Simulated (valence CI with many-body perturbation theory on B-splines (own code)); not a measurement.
**Levels and ionisation energy of Po²⁰⁺**

Aim: the low levels of Po²⁰⁺, its ionisation energy, and how pure its levels are, set against NIST.

Method: configuration interaction of the valence electrons, many-body perturbation theory for a frozen closed Dirac-Fock core, no-pair Dirac Hamiltonian, B-spline basis. Code: an in-house CI+MBPT code version 3.

## (1) Starting point

| Item | Value |
| --- | --- |
| element | polonium (Z = 84, A = 209) |
| charge | +20 |
| frozen core | [Kr] 4d10 4f14 |
| start configuration of the valence electrons | 5s2 5p2 |
| nuclear rms radius | 5.5628 fm |

## (2) The calculation

Settings of the run:

```ini
atom Po  Z=84  mass_number=209  rms_radius_fm=5.5628
core [Kr] 4d10 4f14
valence 5s2 5p2
avg = 1
basis = L
breit = 1
cap = 40000
capref = 1200
cscale = 1
de = 0.0
dress = 0
eps = 2e-08
h = 0.27
hh = 1
l2 = 3
lcore = 6
maxit = 60
n2 = 5
natural = 1
nlev = 60
nno = [7, 7, 6, 5, 4, 2, 1]
nroot = 26
nsp = [4, 4, 3, 2, 1, 0, 0]
pt2 = 1
qed = 1
rpa = 1
s1 = 1
s2 = 1
s3 = 1
screen = 1
tol = 2e-05
```

On the command line:

```console
python run_cv.py task.json out
```

task.json holds these settings.

Output:

```text
rmax 9.0 intervals 61 orbitals 81 references ['5s2 5p2', '5s 5p3', '5s2 5p 5d', '5p4', '5s 5p2 5d'] scf 5
2J=1 par=1 roots 2 ref 37 generators 5 cand 5262/7988 P 1637/2403 nnz 0 it 5
2J=1 par=1 roots 2 ref 37 generators 14 cand 7299/11087 P 2295/3394 nnz 1.8e+06 it 4
   second order: generators 21 cand 10497/16285 e2 -0.00002 -0.00001
reference levels 670, estimated 7, window 601853 1/cm; series limit 3001982, core excitation 752316
2J=0 par=0 roots 2 ref 34 generators 6 cand 9947/15966 P 2296/3240 nnz 1.4e+06 it 4
2J=0 par=0 roots 2 ref 34 generators 9 cand 17044/32154 P 3339/4888 nnz 2.4e+06 it 5
   second order: generators 19 cand 28700/56724 e2 -0.00004 -0.00003
2J=2 par=0 roots 1 ref 66 generators 4 cand 14069/55773 P 1610/5032 nnz 4.6e+06 it 4
2J=2 par=0 roots 1 ref 66 generators 7 cand 14849/63771 P 2384/7456 nnz 8.6e+06 it 5
   second order: generators 12 cand 26006/120754 e2 -0.00007 -0.00007
2J=4 par=0 roots 2 ref 94 generators 7 cand 16343/81525 P 2431/7996 nnz 9.7e+06 it 4
2J=4 par=0 roots 2 ref 94 generators 13 cand 19344/105422 P 3494/12131 nnz 1.9e+07 it 5
   second order: generators 24 cand 35236/234765 e2 -0.00009 -0.00008
left out: unestimated 901483, estimated 665609, shifts from estimates -13 to 26
```

It took 68 s on 1 thread of Intel Xeon 6975P-C (Granite Rapids), shared host; peak memory 0.74 GiB.

In the log, the blocks before «reference levels» are the next ion; each later block is one J and parity (par 1 is odd): roots sought, reference size, generators, candidates and the variational space P (configurations/state functions), Hamiltonian entries, Davidson iterations; e2 is the second-order remainder in hartree. Σ1, Σ2 and Σ3 are the one-, two- and three-electron terms by which the core's correlation enters. In the settings nsp and nno count spectroscopic and correlating orbitals by l, and s1, s2, s3 switch or scale the Σ terms.

## (3) Levels

Levels from the run's result record, above the lowest; ° marks odd parity; each level is named by its leading configuration and LS term.

```
#        level  configuration weight  term weight  energy (cm⁻¹)      g
0  5s2 5p2 ³P0                  0.99         0.72            0.0      -
1  5s2 5p2 ³P1                  0.99         1.00         267520  1.500
2  5s2 5p2 ¹D2                  0.99         0.62         284682  1.186
3  5s2 5p2 ³P2                  0.99         0.62         565725  1.312
```

## (4) The Hamiltonian term by term

The same run repeats the diagonalisation with simpler Hamiltonians; each column adds a term to the one before, and the last is the full result. Excitation energies in cm⁻¹:

```tsv
level	valence CI alone	+ Σ1	+ Σ2	+ Σ3	+ Breit	full, with QED
5s2 5p2 ³P1	263241	267522	270309	270428	267282	267520
5s2 5p2 ¹D2	281076	285398	287578	287632	284446	284682
5s2 5p2 ³P2	558138	566767	571437	571561	565264	565725
ionisation energy (eV)	543.840	546.486	547.165	547.097	546.324	546.317
```

## (5) Summary of results

```
                                  quantity                  computed                            tabulated
                              lowest level               5s2 5p2 ³P0                         4f14 5p2 ³P0
                          first excitation  5s2 5p2 ³P1, 267520 cm⁻¹                                    -
  ionisation energy, to 5s2 5p ²P° J = 1/2                 546.32 eV  560 ± 30 eV (tabulated theoretical)
no level missing from the run's list below               601851 cm⁻¹                                    -
```

The ionisation energy is 13.7 eV (2.44 %) below the NIST entry, whose uncertainty is 30 eV. Of the added terms Σ1 moves the ionisation energy most, by +2.65 eV. The lowest level is 99 % 5s2 5p2, but only 72 % ³P beside 28 % ¹S, so its LS name says little. Cautions: the list stops below the first excitations out of the core; by estimate levels hold to under 0.1 % in light ions and to 0.1 to 0.5 % in heavy ones; only levels of one parity were solved.
